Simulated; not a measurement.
# CrCuO4 (Cmcm): from the listed cell to zero pressure, part 3 of 4

Where does the pressure of CrCuO4 (Cmcm) vanish?

DFT r²SCAN, scalar-relativistic, plane waves, PAW. Earlier steps stand in the parts before. The runs add the D3(BJ) dispersion term to the functional named.

## Step 4: Next volume, run 3

File input.yaml:

```yaml
crystal:
  lattice:
    - [2.6959647091, -4.4258675272, 0.0]
    - [2.6959647091, 4.4258675272, 0.0]
    - [0.0, 0.0, 5.865245495]
  atoms:
    - { symbol: Cr, position: [0.6332367295, 0.3667632705, 0.25] }
    - { symbol: Cr, position: [0.3667632705, 0.6332367295, 0.75] }
    - { symbol: Cu, position: [0.0, 0.0, 0.5], spin: 0.75 }
    - { symbol: Cu, position: [0.0, 0.0, 0.0], spin: 0.75 }
    - { symbol: O, position: [0.7393656005, 0.7853594604, 0.75] }
    - { symbol: O, position: [0.2606343995, 0.2146405396, 0.25] }
    - { symbol: O, position: [0.7853594604, 0.7393656005, 0.25] }
    - { symbol: O, position: [0.2146405396, 0.2606343995, 0.75] }
    - { symbol: O, position: [0.2628529033, 0.7371470967, 0.9685073079] }
    - { symbol: O, position: [0.7371470967, 0.2628529033, 0.4685073079] }
    - { symbol: O, position: [0.2628529033, 0.7371470967, 0.5314926921] }
    - { symbol: O, position: [0.7371470967, 0.2628529033, 0.0314926921] }
basis:
  ecutwfc: 500
  ecutrho_ratio: 4
kpoints:
  mp_grid: { grid: [6, 6, 4] }
hamiltonian:
  xc: r2scan
  dispersion: d3bj
scf:
  occupations: { method: gaussian, width: 0.05 }
output:
  forces: true
  stress: true
  eigenvalues: true
  populations: true
magnetization:
  spin_polarized: true
relax:
  f_tol: 0.01
  max_steps: 40
  cell: { stress_tol: 0.1, fix: [volume] }
```

Started as:

```console
> dft run input.yaml --threads 8 --pin off --max-ram 22528MiB --backend cpu --events-out ev --progress --plain --runs-dir out
```

What it wrote:

```text
Warning: the engine holds no damping parameters fitted to this dispersion correction and functional, so the run takes those fitted to r2scan beside the three-body term, which d3bj leaves out (hamiltonian.dispersion, under Limitations)
Warning: RAYON_NUM_THREADS=8 ignored (pool sized by the plan → 8); use --threads N
Engine: dft, x86_64-unknown-linux-gnu
Pseudopotentials: kind: paw
Pseudopotential: Cr, paw, valence charge 14, recommended cutoff 500 eV (meta_gga), Cr.paw
Pseudopotential: Cu, paw, valence charge 19, recommended cutoff 500 eV (meta_gga), Cu.paw
Pseudopotential: O, paw, valence charge 6, recommended cutoff 500 eV (meta_gga), O.paw
Functional definition: r2SCAN
  parameter k0 = 0.174
  parameter k1 = 0.065
  parameter a1 = 4.9479
  exchange = r2scan_x(k0 = k0, k1 = k1, a1 = a1)
  correlation = r2scan_c
Crystal: 12 atoms, lattice volume = 139.968 Å³
Basis set: ecut = 500 eV, 3573 PW (Γ), exchange–correlation on 160×160×180 points (64 copies of the dense FFT grid, shifted against one another)
Bands: 70, of which v1, the nominal top of the filled ones, is band 57 counted from 1 (56 counted from 0)
Symmetry: 8 space group operations
Space group: Cmcm (ITA 63), of the structure as read, at distance tolerance 5.2e-5 Å
Magnetic group: BNS 63.457 (UNI 555), of the structure as read, at distance tolerance 5.2e-5 Å
k-points: 39 of 144
Non-local potential: Cr, projectors of the file, l = 0: 3, l = 1: 2, l = 2: 3, l = 3: 1
Non-local potential: Cu, projectors of the file, l = 0: 3, l = 1: 2, l = 2: 3, l = 3: 1
Non-local potential: O, projectors of the file, l = 0: 2, l = 1: 2, l = 2: 1
PAW form: soft (Blöchl's): semilocal exchange-correlation on the pseudo side does not see the compensation charge
PAW frozen core: Cr, regenerated for the run's functional (the file was generated under x = pbe(κ = 0.804, μ = 0.2195149727645171), c = pbe(β = 0.06672455060314922))
PAW frozen core: Cu, regenerated for the run's functional (the file was generated under x = pbe(κ = 0.804, μ = 0.2195149727645171), c = pbe(β = 0.06672455060314922))
PAW frozen core: O, regenerated for the run's functional (the file was generated under x = pbe(κ = 0.804, μ = 0.2195149727645171), c = pbe(β = 0.06672455060314922))
PAW one-centre angular grid: Cr, 590 points (default); XC on 160 Gauss nodes
PAW one-centre angular grid: Cu, 590 points (default); XC on 160 Gauss nodes
PAW one-centre angular grid: O, 302 points (default); XC on 160 Gauss nodes
Initial density: superposition of atomic densities (chi_scale 0.1, normalization cell, long waves kept (reshape's long-wave potential 0.06 eV rms))
Starting moments: Σ|m| = 1.5 μB on 2 of 12 sites
Initial wavefunctions: pseudopotential atomic-orbital guess
Functional: x = r2scan, c = r2scan; τ floored in thin density (d = 2e-4 eV/Å³)
SCF iter   1: F=—  HF=-24575.013822 eV  |F-HF|=—  |Δ(HF+E_count)|=         —  Δρ=7.62e-2 (↑5.93e-2 ↓7.62e-2)  dr2=2.22e1  dr2_τ=3.65e-1  dr2_m=6.96e-1  M=1.224 μB ∫|m|=1.263 μB  β_m=0.30  ethr=3.10e-3  ⟨swp⟩=6.1  Hψ=19471  notcnv=0  defer=11
preconditioner: auto → Kerker (q_TF=auto, 2.637 Å⁻¹)  [metal: Δε(μ)=0.007 eV  Ē_g=11.179 eV  σ=0.050 eV  W_gap=0.08  n_scr=44 (ndim 8)  ℏωp=28.4 eV  f_vac=0.051  D(μ)=8.80/eV (n_scr^D=84)]
spin=Collinear: Kerker preconditioning applied to the charge; magnetization (m = ρ↑ − ρ↓) channel mixes plain (no charge-response kernel on spin).
SCF iter   2: F=—  HF=-24573.121629 eV  |F-HF|=—  |Δ(HF+E_count)|=    1.89e0  Δρ=3.08e-2 (↑2.42e-2 ↓3.08e-2)  dr2=2.32e0  dr2_τ=8.90e-2  dr2_m=1.45e-1  M=1.702 μB ∫|m|=1.759 μB  β_m=0.30  ethr=3.10e-3  ⟨swp⟩=3.0  Hψ=10623  notcnv=0  defer=598  κ⁻¹=1.0e0(r=1)
SCF iter   3: F=—  HF=-24573.423538 eV  |F-HF|=—  |Δ(HF+E_count)|=   3.02e-1  Δρ=2.47e-2 (↑1.86e-2 ↓2.47e-2)  dr2=1.16e0  dr2_τ=1.95e-2  dr2_m=1.59e-1  M=1.981 μB ∫|m|=2.058 μB  β_m=1.00  ethr=2.03e-3  ⟨swp⟩=2.1  Hψ=7036  notcnv=0  defer=599  κ⁻¹=1.5e-2(r=2)
SCF iter   4: F=—  HF=-24573.736422 eV  |F-HF|=—  |Δ(HF+E_count)|=   3.13e-1  Δρ=1.18e-2 (↑9.78e-3 ↓1.18e-2)  dr2=3.62e-1  dr2_τ=9.47e-3  dr2_m=6.33e-3  M=2.000 μB ∫|m|=2.154 μB  β_m=1.00  ethr=1.02e-3  ⟨swp⟩=2.4  Hψ=8999  notcnv=0  defer=601  κ⁻¹=4.1e-3(r=3)
SCF iter   5: F=—  HF=-24573.934978 eV  |F-HF|=—  |Δ(HF+E_count)|=   1.99e-1  Δρ=7.22e-3 (↑4.70e-3 ↓7.22e-3)  dr2=1.30e-1  dr2_τ=1.36e-3  dr2_m=4.84e-3  M=2.000 μB ∫|m|=2.186 μB  β_m=1.00  ethr=3.18e-4  ⟨swp⟩=2.0  Hψ=7675  notcnv=0  defer=601  κ⁻¹=2.8e-3(r=4)
SCF iter   6: F=—  HF=-24574.004237 eV  |F-HF|=—  |Δ(HF+E_count)|=   6.93e-2  Δρ=4.29e-3 (↑3.17e-3 ↓4.29e-3)  dr2=5.88e-2  dr2_τ=6.57e-4  dr2_m=1.19e-3  M=2.000 μB ∫|m|=2.201 μB  β_m=1.00  ethr=1.14e-4  ⟨swp⟩=2.3  Hψ=8268  notcnv=0  defer=606  κ⁻¹=4.4e-5(r=5)
SCF iter   7: F=—  HF=-24574.033758 eV  |F-HF|=—  |Δ(HF+E_count)|=   2.95e-2  Δρ=2.80e-3 (↑1.85e-3 ↓2.80e-3)  dr2=2.19e-2  dr2_τ=3.81e-4  dr2_m=5.56e-4  M=2.000 μB ∫|m|=2.207 μB  β_m=1.20  ethr=5.16e-5  ⟨swp⟩=2.1  Hψ=8339  notcnv=0  defer=606
Mixer restart at iter 7: flushing history
spin-set hold released at iteration 7 (site moments contracting): the magnetisation degrees of freedom join the quasi-Newton model from the next iteration; the mixer history was flushed
SCF iter   8: F=—  HF=-24574.066116 eV  |F-HF|=—  |Δ(HF+E_count)|=   3.24e-2  Δρ=1.50e-3 (↑1.50e-3 ↓9.75e-4)  dr2=4.39e-3  dr2_τ=1.51e-4  dr2_m=4.14e-4  M=2.000 μB ∫|m|=2.221 μB  β_m=1.20  ethr=1.92e-5  ⟨swp⟩=2.1  Hψ=9485  notcnv=0  defer=606  κ⁻¹=1.0e0(r=1)
SCF iter   9: F=—  HF=-24574.075971 eV  |F-HF|=—  |Δ(HF+E_count)|=   9.85e-3  Δρ=8.76e-4 (↑8.76e-4 ↓7.13e-4)  dr2=2.50e-3  dr2_τ=3.33e-5  dr2_m=5.52e-5  M=2.000 μB ∫|m|=2.228 μB  β_m=1.20  ethr=3.85e-6  ⟨swp⟩=2.1  Hψ=7342  notcnv=0  defer=606  κ⁻¹=2.0e-2(r=2)
SCF iter  10: F=—  HF=-24574.092087 eV  |F-HF|=—  |Δ(HF+E_count)|=   1.61e-2  Δρ=4.95e-4 (↑4.95e-4 ↓4.70e-4)  dr2=1.45e-3  dr2_τ=1.14e-5  dr2_m=3.51e-6  M=2.000 μB ∫|m|=2.242 μB  β_m=1.20  ethr=2.19e-6  ⟨swp⟩=2.0  Hψ=9482  notcnv=0  defer=606  κ⁻¹=6.7e-3(r=3)
SCF iter  11: F=—  HF=-24574.097216 eV  |F-HF|=—  |Δ(HF+E_count)|=   5.13e-3  Δρ=2.69e-4 (↑2.69e-4 ↓2.54e-4)  dr2=6.11e-4  dr2_τ=3.40e-6  dr2_m=2.62e-6  M=2.000 μB ∫|m|=2.256 μB  β_m=1.20  ethr=1.27e-6  ⟨swp⟩=2.1  Hψ=9575  notcnv=0  defer=606  κ⁻¹=4.6e-3(r=4)
SCF iter  12: F=—  HF=-24574.095835 eV  |F-HF|=—  |Δ(HF+E_count)|=   1.38e-3  Δρ=2.76e-4 (↑2.76e-4 ↓2.42e-4)  dr2=1.99e-4  dr2_τ=2.91e-6  dr2_m=2.54e-6  M=2.000 μB ∫|m|=2.268 μB  β_m=1.20  ethr=5.36e-7  ⟨swp⟩=2.0  Hψ=9505  notcnv=0  defer=606  κ⁻¹=1.4e-3(r=5)
SCF iter  13: F=—  HF=-24574.096900 eV  |F-HF|=—  |Δ(HF+E_count)|=   1.07e-3  Δρ=1.74e-4 (↑1.67e-4 ↓1.74e-4)  dr2=1.06e-4  dr2_τ=9.45e-7  dr2_m=1.41e-7  M=2.000 μB ∫|m|=2.268 μB  β_m=1.20  ethr=1.75e-7  ⟨swp⟩=2.0  Hψ=9342  notcnv=0  defer=606  κ⁻¹=4.2e-4(r=6)
SCF iter  14: F=—  HF=-24574.097304 eV  |F-HF|=—  |Δ(HF+E_count)|=   4.03e-4  Δρ=1.29e-4 (↑1.29e-4 ↓1.13e-4)  dr2=4.08e-5  dr2_τ=2.69e-7  dr2_m=2.69e-7  M=2.000 μB ∫|m|=2.270 μB  β_m=1.20  ethr=9.30e-8  ⟨swp⟩=2.0  Hψ=9336  notcnv=0  defer=606  κ⁻¹=4.1e-5(r=7)
SCF iter  15: F=—  HF=-24574.097427 eV  |F-HF|=—  |Δ(HF+E_count)|=   1.24e-4  Δρ=4.28e-5 (↑4.28e-5 ↓4.13e-5)  dr2=4.84e-6  dr2_τ=6.33e-8  dr2_m=1.48e-8  M=2.000 μB ∫|m|=2.269 μB  β_m=1.20  ethr=3.57e-8  ⟨swp⟩=2.0  Hψ=9241  notcnv=0  defer=606  κ⁻¹=3.1e-5(r=8)
SCF iter  16: F=—  HF=-24574.097448 eV  |F-HF|=—  |Δ(HF+E_count)|=   2.10e-5  Δρ=3.83e-5 (↑2.05e-5 ↓3.83e-5)  dr2=3.52e-6  dr2_τ=1.24e-8  dr2_m=1.40e-7  M=2.000 μB ∫|m|=2.268 μB  β_m=1.20  ethr=4.25e-9  ⟨swp⟩=2.0  Hψ=9300  notcnv=0  defer=606  κ⁻¹=7.1e-5(r=8)
SCF iter  17: F=—  HF=-24574.097446 eV  |F-HF|=—  |Δ(HF+E_count)|=   1.93e-6  Δρ=2.43e-5 (↑1.70e-5 ↓2.43e-5)  dr2=1.83e-6  dr2_τ=1.20e-8  dr2_m=5.23e-8  M=2.000 μB ∫|m|=2.268 μB  β_m=1.20  ethr=3.09e-9  ⟨swp⟩=1.0  Hψ=4855  notcnv=0  defer=606  κ⁻¹=2.4e-5(r=8)
SCF iter  18: F=—  HF=-24574.097454 eV  |F-HF|=—  |Δ(HF+E_count)|=   7.33e-6  Δρ=8.32e-6 (↑8.32e-6 ↓6.54e-6)  dr2=3.40e-7  dr2_τ=1.35e-9  dr2_m=7.06e-9  M=2.000 μB ∫|m|=2.267 μB  β_m=1.20  ethr=1.60e-9  ⟨swp⟩=2.1  Hψ=9312  notcnv=0  defer=606  κ⁻¹=4.7e-6(r=8)
SCF iter  19: F=—  HF=-24574.097453 eV  |F-HF|=—  |Δ(HF+E_count)|=   3.92e-7  Δρ=1.01e-5 (↑6.48e-6 ↓1.01e-5)  dr2=1.30e-7  dr2_τ=9.40e-10  dr2_m=7.24e-9  M=2.000 μB ∫|m|=2.267 μB  β_m=1.20  ethr=2.98e-10  ⟨swp⟩=2.0  Hψ=9152  notcnv=0  defer=606  κ⁻¹=8.9e-6(r=8)
SCF iter  20: F=—  HF=-24574.097454 eV  |F-HF|=—  |Δ(HF+E_count)|=   3.84e-7  Δρ=3.85e-6 (↑2.56e-6 ↓3.85e-6)  dr2=2.24e-8  dr2_τ=4.13e-10  dr2_m=2.19e-9  M=2.000 μB ∫|m|=2.267 μB  β_m=1.20  ethr=8.77e-11  ⟨swp⟩=9.9  Hψ=20892  notcnv=0  κ⁻¹=5.6e-5(r=8)
SCF iter  21: F=-24574.097454 eV  HF=-24574.097454 eV  |F-HF|=4.63e-8  |Δ(HF+E_count)|=   2.73e-7  Δρ=1.59e-6 (↑1.32e-6 ↓1.59e-6)  dr2=4.74e-9  dr2_τ=8.95e-11  dr2_m=2.66e-10  M=2.000 μB ∫|m|=2.267 μB  ethr=1.97e-11  ⟨swp⟩=3.4  Hψ=14737  notcnv=0
SCF 1 converged in 21 iterations: F = -24574.097454 eV  dr2 = 4.74e-9
relax step   1: F+E_penalty+E_count = -24574.09745395 eV  Δ(F+E_penalty+E_count) = +0.000e0 eV  max|allowed force component| = 4.067e-1 eV/Å  Δτ_max = 0.0000 Å  P = +0.603 GPa  Ω = 139.968 Å³  fix = [volume]  reactions: volume +0.603 GPa  (21 SCF iters, dr2 threshold 1.00e-7 eV, accepted)
[... 14 lines left out ...]
relax step   2: F+E_penalty+E_count = -24574.10888261 eV  Δ(F+E_penalty+E_count) = -1.143e-2 eV  max|allowed force component| = 1.825e-1 eV/Å  Δτ_max = 0.0086 Å  P = -0.467 GPa  Ω = 139.968 Å³  energy of the carried Pulay correction = -2.124e-17 eV  fix = [volume]  reactions: volume -0.467 GPa  (7 SCF iters, dr2 threshold 1.20e-6 eV, accepted)
[... 12 lines left out ...]
relax step   3: F+E_penalty+E_count = -24574.11206873 eV  Δ(F+E_penalty+E_count) = -3.186e-3 eV  max|allowed force component| = 2.036e-2 eV/Å  Δτ_max = 0.0049 Å  P = -1.306 GPa  Ω = 139.968 Å³  energy of the carried Pulay correction = -6.373e-17 eV  fix = [volume]  reactions: volume -1.306 GPa  (7 SCF iters, dr2 threshold 1.20e-6 eV, accepted)
[... 13 lines left out ...]
relax step   4: F+E_penalty+E_count = -24574.11235984 eV  Δ(F+E_penalty+E_count) = -2.911e-4 eV  max|allowed force component| = 1.978e-2 eV/Å  Δτ_max = 0.0030 Å  P = -1.392 GPa  Ω = 139.968 Å³  energy of the carried Pulay correction = -2.124e-17 eV  fix = [volume]  reactions: volume -1.392 GPa  (8 SCF iters, dr2 threshold 6.50e-8 eV, accepted)
[... 12 lines left out ...]
relax step   5: F+E_penalty+E_count = -24574.11243341 eV  Δ(F+E_penalty+E_count) = -7.357e-5 eV  max|allowed force component| = 5.725e-3 eV/Å  Δτ_max = 0.0019 Å  P = -1.406 GPa  Ω = 139.968 Å³  fix = [volume]  reactions: volume -1.406 GPa  (8 SCF iters, dr2 threshold 2.44e-8 eV, accepted)
[... 12 lines left out ...]
relax step   6: F+E_penalty+E_count = -24574.11249438 eV  Δ(F+E_penalty+E_count) = -6.098e-5 eV  max|allowed force component| = 5.771e-3 eV/Å  Δτ_max = 0.0000 Å  P = -1.407 GPa  Ω = 139.968 Å³  fix = [volume]  reactions: volume -1.407 GPa  stress off target by 2.27e-3 GPa on what of the cell is left free  SCF on the basis re-selected at this cell (its energy is not comparable with the rows above)  (7 SCF iters)
basis re-selected at this cell: Δ(F+E_penalty+E_count) = -6.098e-5 eV, ΔP = -0.001 GPa vs the last step (what re-selecting the basis moved, of the pressure what is left beyond the Pulay correction that the steps carried, after the strain that the cell walked since its last selection, with what the two solves' SCF thresholds leave and, on support functions, any second-order correction that the steps lacked; it is no measure of the basis error at this ecutwfc). This SCF's stress stands 2.27e-3 GPa from its target on what of the cell is left free (relax.cell.stress_tol is 1.00e-1 GPa) and its largest allowed force component is 5.77e-3 eV/Å (relax.f_tol is 1.00e-2 eV/Å): within both
SCF converged after 7 iterations
Stability not checked: this state was not tested for a lower state beside it, because the mixer in use, unlike msr1, does not test its closes by its own steps (another_mixer; see scf.mixing.algorithm and scf.lower_state_search)
Magnetization: 2.0000 μB (58.0000 up, 56.0000 down)
Absolute magnetization: 2.2666 μB (∫|ρ↑−ρ↓|, with the PAW one-centre terms)
Spin contamination: 0.0124 ħ² per cell (⟨S²⟩ above its minimum at these occupations)
Per-site moments (μB) at R_I (Å): [(-0.019320430106890392, 0.6547248261053777), (-0.019320430106890225, 0.6547248261053775), (0.6821647845937883, 0.8098352519435381), (0.6821647845937888, 0.8098352519435379), (0.11219117981135629, 0.7114837086981933), (0.1121911798113563, 0.7114837086981934), (0.11219117981135628, 0.7114837086981933), (0.1121911798113563, 0.7114837086981934), (0.03883788426799625, 0.6547248261053775), (0.03883788426799638, 0.6547248261053777), (0.03883788426799627, 0.6547248261053776), (0.03883788426799633, 0.6547248261053777)]
Free energy (F): -24574.112494 eV
Harris-Foulkes:  -24574.112494 eV  (|F-HF|=1.82e-11)
Internal energy: -24574.112494 eV  (E = F + TS)
E sigma→0 (E₀):  -24574.112494 eV
Fermi energy:    6.895648 eV
--- Per-component energies (eV) ---
  E_band       = -1975.411165
  E_kinetic    = 2667.298701
  E_local      = -18185.137183  (includes V_loc(G=0)·N_el)
  E_nonlocal   = 1317.159259
  E_hartree    = 7673.892694
  E_xc         = -1019.860055
  E_vxc        = -1481.795518  (∫ρ·V_xc dr)
  E_paw        = -7022.907841  (= ΣΔE_a)
  E_vpaw       = -1738.519815  (= ΣTr[D̂ρ^β])
  E_aug_tail   = 0.008977  (compensation charges beyond the density's cutoff)
  E_vtau       = 97.789297  (kinetic-family band-sum trace: ∫τ·v_τ [+ j·A + Jᵃ·Aᵃ] dr)
  E_ewald      = -10002.042463
  E_disp       = -1.122185  (pairwise vdW)
  E_core_change = -1.402398  (= ΣΔE_core)
  E_smearing   = -0.000000  (= −TS)
  E_closure    = 0.000000  (closes the sum)
  Σ components = -24574.112494   (vs F -24574.112494, Δ=0.00e0)
--- Forces (eV/Å), atoms counted from 1 ---
  atom   1  Cr     0.00000000     0.00577067    -0.00000000
  atom   2  Cr    -0.00000000    -0.00577067     0.00000000
  atom   3  Cu     0.00000000    -0.00000000     0.00000000
  atom   4  Cu     0.00000000     0.00000000     0.00000000
  atom   5  O      0.00014004     0.00148518     0.00000000
  atom   6  O     -0.00014004    -0.00148518    -0.00000000
  atom   7  O      0.00014004    -0.00148518    -0.00000000
  atom   8  O     -0.00014004     0.00148518     0.00000000
  atom   9  O      0.00000000     0.00158672    -0.00152167
  atom  10  O     -0.00000000    -0.00158672    -0.00152167
  atom  11  O      0.00000000     0.00158672     0.00152167
  atom  12  O     -0.00000000    -0.00158672     0.00152167
  max |Σ_I F_I| component: 6.94e-18 eV/Å
--- Stress (GPa, compression-positive) ---
       -1.405188       0.000000      -0.000000
        0.000000      -1.409704      -0.000000
       -0.000000      -0.000000      -1.407413
  P = ⅓ Tr σ = -1.4074 GPa (-14.074 kbar)
--- Band table (eV; the first three rows and the last of 78) ---
  k-point 0 ↑: bands = ["-110.4262", "-110.4257", "-69.3346", "-69.3344", "-66.7065", "-66.6964", "-66.6705", "-66.6693", "-65.2751", "-65.2741", "-39.6666", "-39.6631", "-39.5534", "-39.5515", "-39.4213", "-39.4211", "-13.4817", "-12.7867", "-12.4612", "-12.3534", "-12.1948", "-12.1218", "-11.9867", "-11.7101", "-0.1513", "0.0616", "0.4692", "0.5379", "0.7645", "0.9847", "1.0262", "1.3146", "1.5585", "1.5658", "1.8043", "1.8069", "1.9853", "2.0669", "2.3690", "3.2814", "3.3284", "3.3897", "3.5159", "3.7038", "3.9160", "4.0900", "4.1061", "4.1117", "4.1381", "4.1473", "4.1664", "4.4765", "4.8409", "4.8759", "4.9435", "5.6057", "5.6133", "5.9416", "7.9482", "8.6361", "8.7804", "8.8730", "10.0102", "10.2261", "10.3490", "10.3512", "10.4754", "10.9399", "12.2287", "16.7136"]
[... 3 lines left out ...]
--- Relaxed structure (5 steps of the walk, 5 accepted, 1 SCFs on fresh bases) ---
  F+E_penalty+E_count = -24574.11249438 eV   max|allowed force component| = 5.771e-3 eV/Å   (the final SCF, on the basis selected at the relaxed cell)
  cell:  # Å, volume = 139.9680 Å³
    - [2.7084170950283344, -4.400029363633388, 3.602179362938162e-34]
    - [2.7084170950283344, 4.400029363633388, 1.9604711844134873e-34]
    - [6.050952921042735e-34, -1.0878117610863343e-34, 5.872563034848414]
  atoms:
    - { symbol: Cr, position: [0.6329556200333959, 0.3670443799666041, 0.25000000000000006] }
    - { symbol: Cr, position: [0.3670443799666041, 0.6329556200333959, 0.7500000000000001] }
    - { symbol: Cu, position: [2.3399673582120958e-20, -1.3345738446899381e-20, 0.5000000000000001] }
    - { symbol: Cu, position: [2.3399673582120943e-20, -1.3345738446899406e-20, -1.2323464532556105e-20] }
    - { symbol: O, position: [0.7404231417870788, 0.7834348181213848, 0.7500000000000001] }
    - { symbol: O, position: [0.2595768582129212, 0.21656518187861531, 0.25000000000000006] }
    - { symbol: O, position: [0.7834348181213848, 0.7404231417870788, 0.25000000000000006] }
    - { symbol: O, position: [0.21656518187861531, 0.2595768582129212, 0.7500000000000001] }
    - { symbol: O, position: [0.26217627610983996, 0.73782372389016, 0.9698962854783162] }
    - { symbol: O, position: [0.73782372389016, 0.26217627610983996, 0.46989628547831624] }
    - { symbol: O, position: [0.26217627610983996, 0.73782372389016, 0.530103714521684] }
    - { symbol: O, position: [0.73782372389016, 0.26217627610983996, 0.03010371452168386] }
--- Löwdin populations: 12 sites ---
  site symbol       q [e]    m [muB]
     0     Cr     12.6196    -0.0316
     1     Cr     12.6196    -0.0316
     2     Cu     17.6830     0.6187
     3     Cu     17.6830     0.6187
     4      O      6.7421     0.1492
     5      O      6.7421     0.1492
     6      O      6.7421     0.1492
     7      O      6.7421     0.1492
     8      O      6.4636     0.0534
     9      O      6.4636     0.0534
    10      O      6.4636     0.0534
    11      O      6.4636     0.0534
  spilling = 0.005015 (of n_electrons = 114.000000)
```

It took 41 s on 8 threads of Intel Xeon 6975P-C (Granite Rapids), shared host; peak memory 1.7 GiB.

Step by step:

| step | energy from step 1 (meV/atom) | largest force component (eV/Å) | pressure (GPa) | volume (Å³/atom) |
| --- | --- | --- | --- | --- |
| 1 | 0.0 | 0.407 | 0.60 | 11.664 |
| 2 | -1.0 | 0.182 | -0.47 | 11.664 |
| 3 | -1.2 | 0.020 | -1.31 | 11.664 |
| 4 | -1.2 | 0.020 | -1.39 | 11.664 |
| 5 | -1.2 | 0.006 | -1.41 | 11.664 |
| 6 | -1.3 | 0.006 | -1.41 | 11.664 |

Step 1 is the start. Step 6 repeats the geometry before it on a plane-wave basis chosen anew for the final cell, which leaves the energy as it was.

Read off: volume 11.664 Å³/atom, pressure -1.41 GPa, gap on the mesh 0.61 eV, moments in the atoms' spheres Cu 0.68; O 0.11 μB.

(Continued in part 4 of 4.)
